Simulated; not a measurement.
# HfH₂ (singlet): PBE0, B3LYP, CAM-B3LYP over a scan of the scale of all distances, def2-SVP, part 2 of 3


## (10) B3LYP, 0.892

Input file in.yaml:

```yaml
crystal:
  periodic: [false, false, false]
  atoms:
    - {symbol: Hf, position_ang: [0.000000, 0.000000, 0.000000]}
    - {symbol: H, position_ang: [0.000000, 0.000000, -1.705326]}
    - {symbol: H, position_ang: [0.000000, 0.000000, 1.705326]}
basis:
  gaussian: {orbitals: def2-SVP}
magnetization: {spin_polarized: true, initial_magnetization: 0}
hamiltonian: {xc: {name: B3LYP}}
```

The run is started by

```sh
dft run in.yaml --threads 1 --pin off --events-out ev --progress --plain --max-ram 2393MiB
```

Output (excerpt; [...] marks lines left out):

```text
Functional definition: B3LYP
  name "B3LYP"
  cite "Stephens, Devlin, Chabalowski & Frisch, J. Phys. Chem. 98, 11623 (1994) doi:10.1021/j100096a001"
  cite "Becke, Phys. Rev. A 38, 3098 (1988) doi:10.1103/PhysRevA.38.3098"
  cite "Lee, Yang & Parr, Phys. Rev. B 37, 785 (1988) doi:10.1103/PhysRevB.37.785"
  cite "Vosko, Wilk & Nusair, Can. J. Phys. 58, 1200 (1980) doi:10.1139/p80-159"
[...]
455 factors; their error is unknown
[...]
mean field -1334.44049430 eV, -49.0397836494 hartree, gradient 3.0e-5 eV, S^2 0.531392; 6 other end points of the search recorded, 0 dependent functions left out
reference -1334.44069173 eV, -49.0397909048 hartree; 7, 7 occupied and 35, 35 virtual orbitals, 455 factors
Total energy: -1334.44069173 eV, -49.0397909048 hartree
```

Wall time 1.8 s (1 thread of Intel Xeon 6975P-C, shared host).

From the report: ⟨S²⟩ of the determinant 0.531 (pure singlet: 0.00). The determinant is far from a pure spin state, so its energy mixes those of several spin states (harmless only where they are near-degenerate, as at dissociation).

## (11) B3LYP, 1.000

Input file in.yaml:

```yaml
crystal:
  periodic: [false, false, false]
  atoms:
    - {symbol: Hf, position_ang: [0.000000, 0.000000, 0.000000]}
    - {symbol: H, position_ang: [0.000000, 0.000000, -1.911800]}
    - {symbol: H, position_ang: [0.000000, 0.000000, 1.911800]}
basis:
  gaussian: {orbitals: def2-SVP}
magnetization: {spin_polarized: true, initial_magnetization: 0}
hamiltonian: {xc: {name: B3LYP}}
```

Same command.

Output (excerpt; [...] marks lines left out):

```text
Functional definition: B3LYP
  name "B3LYP"
  cite "Stephens, Devlin, Chabalowski & Frisch, J. Phys. Chem. 98, 11623 (1994) doi:10.1021/j100096a001"
  cite "Becke, Phys. Rev. A 38, 3098 (1988) doi:10.1103/PhysRevA.38.3098"
  cite "Lee, Yang & Parr, Phys. Rev. B 37, 785 (1988) doi:10.1103/PhysRevB.37.785"
  cite "Vosko, Wilk & Nusair, Can. J. Phys. 58, 1200 (1980) doi:10.1139/p80-159"
[...]
455 factors; their error is unknown
[...]
mean field -1335.13462814 eV, -49.0652925973 hartree, gradient 5.9e-5 eV, S^2 0.661673; 9 other end points of the search recorded, 0 dependent functions left out
reference -1335.13483304 eV, -49.0653001274 hartree; 7, 7 occupied and 35, 35 virtual orbitals, 455 factors
Total energy: -1335.13483304 eV, -49.0653001274 hartree
```

Wall time 2 s (1 thread of Intel Xeon 6975P-C, shared host).

From the report: ⟨S²⟩ of the determinant 0.662 (pure singlet: 0.00). The determinant is far from a pure spin state, so its energy mixes those of several spin states (harmless only where they are near-degenerate, as at dissociation).

## (12) B3LYP, 1.133

Input file in.yaml:

```yaml
crystal:
  periodic: [false, false, false]
  atoms:
    - {symbol: Hf, position_ang: [0.000000, 0.000000, 0.000000]}
    - {symbol: H, position_ang: [0.000000, 0.000000, -2.166069]}
    - {symbol: H, position_ang: [0.000000, 0.000000, 2.166069]}
basis:
  gaussian: {orbitals: def2-SVP}
magnetization: {spin_polarized: true, initial_magnetization: 0}
hamiltonian: {xc: {name: B3LYP}}
```

Same command.

Output (excerpt; [...] marks lines left out):

```text
Functional definition: B3LYP
  name "B3LYP"
  cite "Stephens, Devlin, Chabalowski & Frisch, J. Phys. Chem. 98, 11623 (1994) doi:10.1021/j100096a001"
  cite "Becke, Phys. Rev. A 38, 3098 (1988) doi:10.1103/PhysRevA.38.3098"
  cite "Lee, Yang & Parr, Phys. Rev. B 37, 785 (1988) doi:10.1103/PhysRevB.37.785"
  cite "Vosko, Wilk & Nusair, Can. J. Phys. 58, 1200 (1980) doi:10.1139/p80-159"
[...]
455 factors; their error is unknown
[...]
mean field -1334.74030137 eV, -49.0508013558 hartree, gradient 1.4e-5 eV, S^2 0.761508; 7 other end points of the search recorded, 0 dependent functions left out
reference -1334.74051422 eV, -49.0508091781 hartree; 7, 7 occupied and 35, 35 virtual orbitals, 455 factors
Total energy: -1334.74051422 eV, -49.0508091781 hartree
```

It took 1.8 s on 1 thread of Intel Xeon 6975P-C, shared host.

From the report: ⟨S²⟩ of the determinant 0.762 (pure singlet: 0.00). The determinant is far from a pure spin state, so its energy mixes those of several spin states (harmless only where they are near-degenerate, as at dissociation).

From 1.000: +9.1 kcal/mol.

## (13) B3LYP, 1.277

Input file in.yaml:

```yaml
crystal:
  periodic: [false, false, false]
  atoms:
    - {symbol: Hf, position_ang: [0.000000, 0.000000, 0.000000]}
    - {symbol: H, position_ang: [0.000000, 0.000000, -2.441369]}
    - {symbol: H, position_ang: [0.000000, 0.000000, 2.441369]}
basis:
  gaussian: {orbitals: def2-SVP}
magnetization: {spin_polarized: true, initial_magnetization: 0}
hamiltonian: {xc: {name: B3LYP}}
```

Same command.

Output (excerpt; [...] marks lines left out):

```text
Functional definition: B3LYP
  name "B3LYP"
  cite "Stephens, Devlin, Chabalowski & Frisch, J. Phys. Chem. 98, 11623 (1994) doi:10.1021/j100096a001"
  cite "Becke, Phys. Rev. A 38, 3098 (1988) doi:10.1103/PhysRevA.38.3098"
  cite "Lee, Yang & Parr, Phys. Rev. B 37, 785 (1988) doi:10.1103/PhysRevB.37.785"
  cite "Vosko, Wilk & Nusair, Can. J. Phys. 58, 1200 (1980) doi:10.1139/p80-159"
[...]
455 factors; their error is unknown
[...]
mean field -1333.69041081 eV, -49.0122185896 hartree, gradient 1.0e-5 eV, S^2 0.823291; 7 other end points of the search recorded, 0 dependent functions left out
reference -1333.69063130 eV, -49.0122266921 hartree; 7, 7 occupied and 35, 35 virtual orbitals, 455 factors
Total energy: -1333.69063130 eV, -49.0122266921 hartree
```

It took 1.8 s on 1 thread of Intel Xeon 6975P-C, shared host.

From the report: ⟨S²⟩ of the determinant 0.823 (pure singlet: 0.00). The determinant is far from a pure spin state, so its energy mixes those of several spin states (harmless only where they are near-degenerate, as at dissociation).

From 1.000: +33.3 kcal/mol.

## (14) B3LYP, 1.491

Input file in.yaml:

```yaml
crystal:
  periodic: [false, false, false]
  atoms:
    - {symbol: Hf, position_ang: [0.000000, 0.000000, 0.000000]}
    - {symbol: H, position_ang: [0.000000, 0.000000, -2.850494]}
    - {symbol: H, position_ang: [0.000000, 0.000000, 2.850494]}
basis:
  gaussian: {orbitals: def2-SVP}
magnetization: {spin_polarized: true, initial_magnetization: 0}
hamiltonian: {xc: {name: B3LYP}}
```

Same command.

Output (excerpt; [...] marks lines left out):

```text
Functional definition: B3LYP
  name "B3LYP"
  cite "Stephens, Devlin, Chabalowski & Frisch, J. Phys. Chem. 98, 11623 (1994) doi:10.1021/j100096a001"
  cite "Becke, Phys. Rev. A 38, 3098 (1988) doi:10.1103/PhysRevA.38.3098"
  cite "Lee, Yang & Parr, Phys. Rev. B 37, 785 (1988) doi:10.1103/PhysRevB.37.785"
  cite "Vosko, Wilk & Nusair, Can. J. Phys. 58, 1200 (1980) doi:10.1139/p80-159"
[...]
455 factors; their error is unknown
[...]
mean field -1331.93825099 eV, -48.9478279036 hartree, gradient 7.7e-6 eV, S^2 0.871028; 14 other end points of the search recorded, 0 dependent functions left out
reference -1331.93847920 eV, -48.9478362903 hartree; 7, 7 occupied and 35, 35 virtual orbitals, 455 factors
Total energy: -1331.93847920 eV, -48.9478362903 hartree
```

Run time: 6 s. Hardware: 1 thread of Intel Xeon 6975P-C, shared host.

From the report: ⟨S²⟩ of the determinant 0.871 (pure singlet: 0.00). The determinant is far from a pure spin state, so its energy mixes those of several spin states (harmless only where they are near-degenerate, as at dissociation).

From 1.000: +73.7 kcal/mol.

## (15) B3LYP, 1.726

Input file in.yaml:

```yaml
crystal:
  periodic: [false, false, false]
  atoms:
    - {symbol: Hf, position_ang: [0.000000, 0.000000, 0.000000]}
    - {symbol: H, position_ang: [0.000000, 0.000000, -3.299767]}
    - {symbol: H, position_ang: [0.000000, 0.000000, 3.299767]}
basis:
  gaussian: {orbitals: def2-SVP}
magnetization: {spin_polarized: true, initial_magnetization: 0}
hamiltonian: {xc: {name: B3LYP}}
```

Launched as before.

Output (excerpt; [...] marks lines left out):

```text
Functional definition: B3LYP
  name "B3LYP"
  cite "Stephens, Devlin, Chabalowski & Frisch, J. Phys. Chem. 98, 11623 (1994) doi:10.1021/j100096a001"
  cite "Becke, Phys. Rev. A 38, 3098 (1988) doi:10.1103/PhysRevA.38.3098"
  cite "Lee, Yang & Parr, Phys. Rev. B 37, 785 (1988) doi:10.1103/PhysRevB.37.785"
  cite "Vosko, Wilk & Nusair, Can. J. Phys. 58, 1200 (1980) doi:10.1139/p80-159"
[...]
455 factors; their error is unknown
[...]
mean field -1330.67020168 eV, -48.9012279511 hartree, gradient 4.4e-6 eV, S^2 1.503583; 24 other end points of the search recorded, 0 dependent functions left out
reference -1330.67044263 eV, -48.9012368058 hartree; 7, 7 occupied and 35, 35 virtual orbitals, 455 factors
Total energy: -1330.67044263 eV, -48.9012368058 hartree
```

Run time: 12 s. Hardware: 1 thread of Intel Xeon 6975P-C, shared host.

From the report: ⟨S²⟩ of the determinant 1.504 (pure singlet: 0.00). The determinant is far from a pure spin state, so its energy mixes those of several spin states (harmless only where they are near-degenerate, as at dissociation).

From 1.000: +103.0 kcal/mol.

## (16) B3LYP, 1.985

Input file in.yaml:

```yaml
crystal:
  periodic: [false, false, false]
  atoms:
    - {symbol: Hf, position_ang: [0.000000, 0.000000, 0.000000]}
    - {symbol: H, position_ang: [0.000000, 0.000000, -3.794923]}
    - {symbol: H, position_ang: [0.000000, 0.000000, 3.794923]}
basis:
  gaussian: {orbitals: def2-SVP}
magnetization: {spin_polarized: true, initial_magnetization: 0}
hamiltonian: {xc: {name: B3LYP}}
```

The command is unchanged.

Output (excerpt; [...] marks lines left out):

```text
Functional definition: B3LYP
  name "B3LYP"
  cite "Stephens, Devlin, Chabalowski & Frisch, J. Phys. Chem. 98, 11623 (1994) doi:10.1021/j100096a001"
  cite "Becke, Phys. Rev. A 38, 3098 (1988) doi:10.1103/PhysRevA.38.3098"
  cite "Lee, Yang & Parr, Phys. Rev. B 37, 785 (1988) doi:10.1103/PhysRevB.37.785"
  cite "Vosko, Wilk & Nusair, Can. J. Phys. 58, 1200 (1980) doi:10.1139/p80-159"
[...]
455 factors; their error is unknown
[...]
mean field -1330.31259670 eV, -48.8880862104 hartree, gradient 2.0e-6 eV, S^2 1.797725; 20 other end points of the search recorded, 0 dependent functions left out
reference -1330.31285729 eV, -48.8880957869 hartree; 7, 7 occupied and 35, 35 virtual orbitals, 455 factors
Total energy: -1330.31285729 eV, -48.8880957869 hartree
```

It took 11 s on 1 thread of Intel Xeon 6975P-C, shared host.

From the report: ⟨S²⟩ of the determinant 1.798 (pure singlet: 0.00). The determinant is far from a pure spin state, so its energy mixes those of several spin states (harmless only where they are near-degenerate, as at dissociation).

From 1.000: +111.2 kcal/mol.

## (17) B3LYP, 2.411

Input file in.yaml:

```yaml
crystal:
  periodic: [false, false, false]
  atoms:
    - {symbol: Hf, position_ang: [0.000000, 0.000000, 0.000000]}
    - {symbol: H, position_ang: [0.000000, 0.000000, -4.609350]}
    - {symbol: H, position_ang: [0.000000, 0.000000, 4.609350]}
basis:
  gaussian: {orbitals: def2-SVP}
magnetization: {spin_polarized: true, initial_magnetization: 0}
hamiltonian: {xc: {name: B3LYP}}
```

The command is unchanged.

Output (excerpt; [...] marks lines left out):

```text
Functional definition: B3LYP
  name "B3LYP"
  cite "Stephens, Devlin, Chabalowski & Frisch, J. Phys. Chem. 98, 11623 (1994) doi:10.1021/j100096a001"
  cite "Becke, Phys. Rev. A 38, 3098 (1988) doi:10.1103/PhysRevA.38.3098"
  cite "Lee, Yang & Parr, Phys. Rev. B 37, 785 (1988) doi:10.1103/PhysRevB.37.785"
  cite "Vosko, Wilk & Nusair, Can. J. Phys. 58, 1200 (1980) doi:10.1139/p80-159"
[...]
455 factors; their error is unknown
[...]
mean field -1330.11076793 eV, -48.8806691401 hartree, gradient 2.5e-6 eV, S^2 1.957610; 17 other end points of the search recorded, 0 dependent functions left out
reference -1330.11104435 eV, -48.8806792983 hartree; 7, 7 occupied and 35, 35 virtual orbitals, 455 factors
Total energy: -1330.11104435 eV, -48.8806792983 hartree
```

It took 14 s on 1 thread of Intel Xeon 6975P-C, shared host.

From the report: ⟨S²⟩ of the determinant 1.958 (pure singlet: 0.00). The determinant is far from a pure spin state, so its energy mixes those of several spin states (harmless only where they are near-degenerate, as at dissociation).

From 1.000: +115.9 kcal/mol.

## (18) CAM-B3LYP, 0.892

Input file in.yaml:

```yaml
crystal:
  periodic: [false, false, false]
  atoms:
    - {symbol: Hf, position_ang: [0.000000, 0.000000, 0.000000]}
    - {symbol: H, position_ang: [0.000000, 0.000000, -1.705326]}
    - {symbol: H, position_ang: [0.000000, 0.000000, 1.705326]}
basis:
  gaussian: {orbitals: def2-SVP}
magnetization: {spin_polarized: true, initial_magnetization: 0}
hamiltonian: {xc: {name: CAM-B3LYP}}
```

The command is unchanged.

Output (excerpt; [...] marks lines left out):

```text
Functional definition: CAM-B3LYP
  name "CAM-B3LYP"
  cite "Yanai, Tew & Handy, Chem. Phys. Lett. 393, 51 (2004) doi:10.1016/j.cplett.2004.06.011"
  cite "Iikura, Tsuneda, Yanai & Hirao, J. Chem. Phys. 115, 3540 (2001) doi:10.1063/1.1383587"
  cite "Becke, Phys. Rev. A 38, 3098 (1988) doi:10.1103/PhysRevA.38.3098"
  cite "Lee, Yang & Parr, Phys. Rev. B 37, 785 (1988) doi:10.1103/PhysRevB.37.785"
[...]
  # Exact exchange under (alpha + beta erf(omega r))/r, Becke's under what is left of 1/r.
[...]
455 factors; their error is unknown
129 factors; integrals over basis functions are off by at most 7.2e-5 eV
[...]
mean field -1332.55807244 eV, -48.9706059217 hartree, gradient 1.4e-5 eV, S^2 0.468052; 8 other end points of the search recorded, 0 dependent functions left out
reference -1332.55816901 eV, -48.9706094709 hartree; 7, 7 occupied and 35, 35 virtual orbitals, 455 factors
Total energy: -1332.55816901 eV, -48.9706094709 hartree
```

Wall time 2.7 s (1 thread of Intel Xeon 6975P-C, shared host).

From the report: ⟨S²⟩ of the determinant 0.468 (pure singlet: 0.00).

## (19) CAM-B3LYP, 1.000

Input file in.yaml:

```yaml
crystal:
  periodic: [false, false, false]
  atoms:
    - {symbol: Hf, position_ang: [0.000000, 0.000000, 0.000000]}
    - {symbol: H, position_ang: [0.000000, 0.000000, -1.911800]}
    - {symbol: H, position_ang: [0.000000, 0.000000, 1.911800]}
basis:
  gaussian: {orbitals: def2-SVP}
magnetization: {spin_polarized: true, initial_magnetization: 0}
hamiltonian: {xc: {name: CAM-B3LYP}}
```

The command is unchanged.

Output (excerpt; [...] marks lines left out):

```text
Functional definition: CAM-B3LYP
  name "CAM-B3LYP"
  cite "Yanai, Tew & Handy, Chem. Phys. Lett. 393, 51 (2004) doi:10.1016/j.cplett.2004.06.011"
  cite "Iikura, Tsuneda, Yanai & Hirao, J. Chem. Phys. 115, 3540 (2001) doi:10.1063/1.1383587"
  cite "Becke, Phys. Rev. A 38, 3098 (1988) doi:10.1103/PhysRevA.38.3098"
  cite "Lee, Yang & Parr, Phys. Rev. B 37, 785 (1988) doi:10.1103/PhysRevB.37.785"
[...]
  # Exact exchange under (alpha + beta erf(omega r))/r, Becke's under what is left of 1/r.
[...]
455 factors; their error is unknown
129 factors; integrals over basis functions are off by at most 7.2e-5 eV
[...]
mean field -1333.23029331 eV, -48.9953095832 hartree, gradient 1.4e-5 eV, S^2 0.617477; 8 other end points of the search recorded, 0 dependent functions left out
reference -1333.23039343 eV, -48.9953132625 hartree; 7, 7 occupied and 35, 35 virtual orbitals, 455 factors
Total energy: -1333.23039343 eV, -48.9953132625 hartree
```

Wall time 2.4 s (1 thread of Intel Xeon 6975P-C, shared host).

From the report: ⟨S²⟩ of the determinant 0.617 (pure singlet: 0.00). The determinant is far from a pure spin state, so its energy mixes those of several spin states (harmless only where they are near-degenerate, as at dissociation).

## (20) CAM-B3LYP, 1.133

Input file in.yaml:

```yaml
crystal:
  periodic: [false, false, false]
  atoms:
    - {symbol: Hf, position_ang: [0.000000, 0.000000, 0.000000]}
    - {symbol: H, position_ang: [0.000000, 0.000000, -2.166069]}
    - {symbol: H, position_ang: [0.000000, 0.000000, 2.166069]}
basis:
  gaussian: {orbitals: def2-SVP}
magnetization: {spin_polarized: true, initial_magnetization: 0}
hamiltonian: {xc: {name: CAM-B3LYP}}
```

Same command.

Output (excerpt; [...] marks lines left out):

```text
Functional definition: CAM-B3LYP
  name "CAM-B3LYP"
  cite "Yanai, Tew & Handy, Chem. Phys. Lett. 393, 51 (2004) doi:10.1016/j.cplett.2004.06.011"
  cite "Iikura, Tsuneda, Yanai & Hirao, J. Chem. Phys. 115, 3540 (2001) doi:10.1063/1.1383587"
  cite "Becke, Phys. Rev. A 38, 3098 (1988) doi:10.1103/PhysRevA.38.3098"
  cite "Lee, Yang & Parr, Phys. Rev. B 37, 785 (1988) doi:10.1103/PhysRevB.37.785"
[...]
  # Exact exchange under (alpha + beta erf(omega r))/r, Becke's under what is left of 1/r.
[...]
455 factors; their error is unknown
129 factors; integrals over basis functions are off by at most 7.3e-5 eV
[...]
mean field -1332.79367473 eV, -48.9792641465 hartree, gradient 1.7e-5 eV, S^2 0.732527; 6 other end points of the search recorded, 0 dependent functions left out
reference -1332.79377854 eV, -48.9792679613 hartree; 7, 7 occupied and 35, 35 virtual orbitals, 455 factors
Total energy: -1332.79377854 eV, -48.9792679613 hartree
```

Wall time 2.6 s (1 thread of Intel Xeon 6975P-C, shared host).

From the report: ⟨S²⟩ of the determinant 0.733 (pure singlet: 0.00). The determinant is far from a pure spin state, so its energy mixes those of several spin states (harmless only where they are near-degenerate, as at dissociation).

From 1.000: +10.1 kcal/mol.

## (21) CAM-B3LYP, 1.277

Input file in.yaml:

```yaml
crystal:
  periodic: [false, false, false]
  atoms:
    - {symbol: Hf, position_ang: [0.000000, 0.000000, 0.000000]}
    - {symbol: H, position_ang: [0.000000, 0.000000, -2.441369]}
    - {symbol: H, position_ang: [0.000000, 0.000000, 2.441369]}
basis:
  gaussian: {orbitals: def2-SVP}
magnetization: {spin_polarized: true, initial_magnetization: 0}
hamiltonian: {xc: {name: CAM-B3LYP}}
```

Same command.

Output (excerpt; [...] marks lines left out):

```text
Functional definition: CAM-B3LYP
  name "CAM-B3LYP"
  cite "Yanai, Tew & Handy, Chem. Phys. Lett. 393, 51 (2004) doi:10.1016/j.cplett.2004.06.011"
  cite "Iikura, Tsuneda, Yanai & Hirao, J. Chem. Phys. 115, 3540 (2001) doi:10.1063/1.1383587"
  cite "Becke, Phys. Rev. A 38, 3098 (1988) doi:10.1103/PhysRevA.38.3098"
  cite "Lee, Yang & Parr, Phys. Rev. B 37, 785 (1988) doi:10.1103/PhysRevB.37.785"
[...]
  # Exact exchange under (alpha + beta erf(omega r))/r, Becke's under what is left of 1/r.
[...]
455 factors; their error is unknown
129 factors; integrals over basis functions are off by at most 7.4e-5 eV
[...]
mean field -1331.67547880 eV, -48.9381712040 hartree, gradient 3.7e-5 eV, S^2 0.804602; 8 other end points of the search recorded, 0 dependent functions left out
reference -1331.67558625 eV, -48.9381751527 hartree; 7, 7 occupied and 35, 35 virtual orbitals, 455 factors
Total energy: -1331.67558625 eV, -48.9381751527 hartree
```

Wall time 2.8 s (1 thread of Intel Xeon 6975P-C, shared host).

From the report: ⟨S²⟩ of the determinant 0.805 (pure singlet: 0.00). The determinant is far from a pure spin state, so its energy mixes those of several spin states (harmless only where they are near-degenerate, as at dissociation).

From 1.000: +35.9 kcal/mol.

## (22) CAM-B3LYP, 1.491

Input file in.yaml:

```yaml
crystal:
  periodic: [false, false, false]
  atoms:
    - {symbol: Hf, position_ang: [0.000000, 0.000000, 0.000000]}
    - {symbol: H, position_ang: [0.000000, 0.000000, -2.850494]}
    - {symbol: H, position_ang: [0.000000, 0.000000, 2.850494]}
basis:
  gaussian: {orbitals: def2-SVP}
magnetization: {spin_polarized: true, initial_magnetization: 0}
hamiltonian: {xc: {name: CAM-B3LYP}}
```

Same command.

Output (excerpt; [...] marks lines left out):

```text
Functional definition: CAM-B3LYP
  name "CAM-B3LYP"
  cite "Yanai, Tew & Handy, Chem. Phys. Lett. 393, 51 (2004) doi:10.1016/j.cplett.2004.06.011"
  cite "Iikura, Tsuneda, Yanai & Hirao, J. Chem. Phys. 115, 3540 (2001) doi:10.1063/1.1383587"
  cite "Becke, Phys. Rev. A 38, 3098 (1988) doi:10.1103/PhysRevA.38.3098"
  cite "Lee, Yang & Parr, Phys. Rev. B 37, 785 (1988) doi:10.1103/PhysRevB.37.785"
[...]
  # Exact exchange under (alpha + beta erf(omega r))/r, Becke's under what is left of 1/r.
[...]
455 factors; their error is unknown
129 factors; integrals over basis functions are off by at most 7.5e-5 eV
[...]
mean field -1329.77542032 eV, -48.8683453428 hartree, gradient 5.0e-6 eV, S^2 0.863775; 7 other end points of the search recorded, 0 dependent functions left out
reference -1329.77553118 eV, -48.8683494166 hartree; 7, 7 occupied and 35, 35 virtual orbitals, 455 factors
Total energy: -1329.77553118 eV, -48.8683494166 hartree
```

Run time: 6 s. Hardware: 1 thread of Intel Xeon 6975P-C, shared host.

From the report: ⟨S²⟩ of the determinant 0.864 (pure singlet: 0.00). The determinant is far from a pure spin state, so its energy mixes those of several spin states (harmless only where they are near-degenerate, as at dissociation).

From 1.000: +79.7 kcal/mol.

(Part 2 of 3 ends here.)
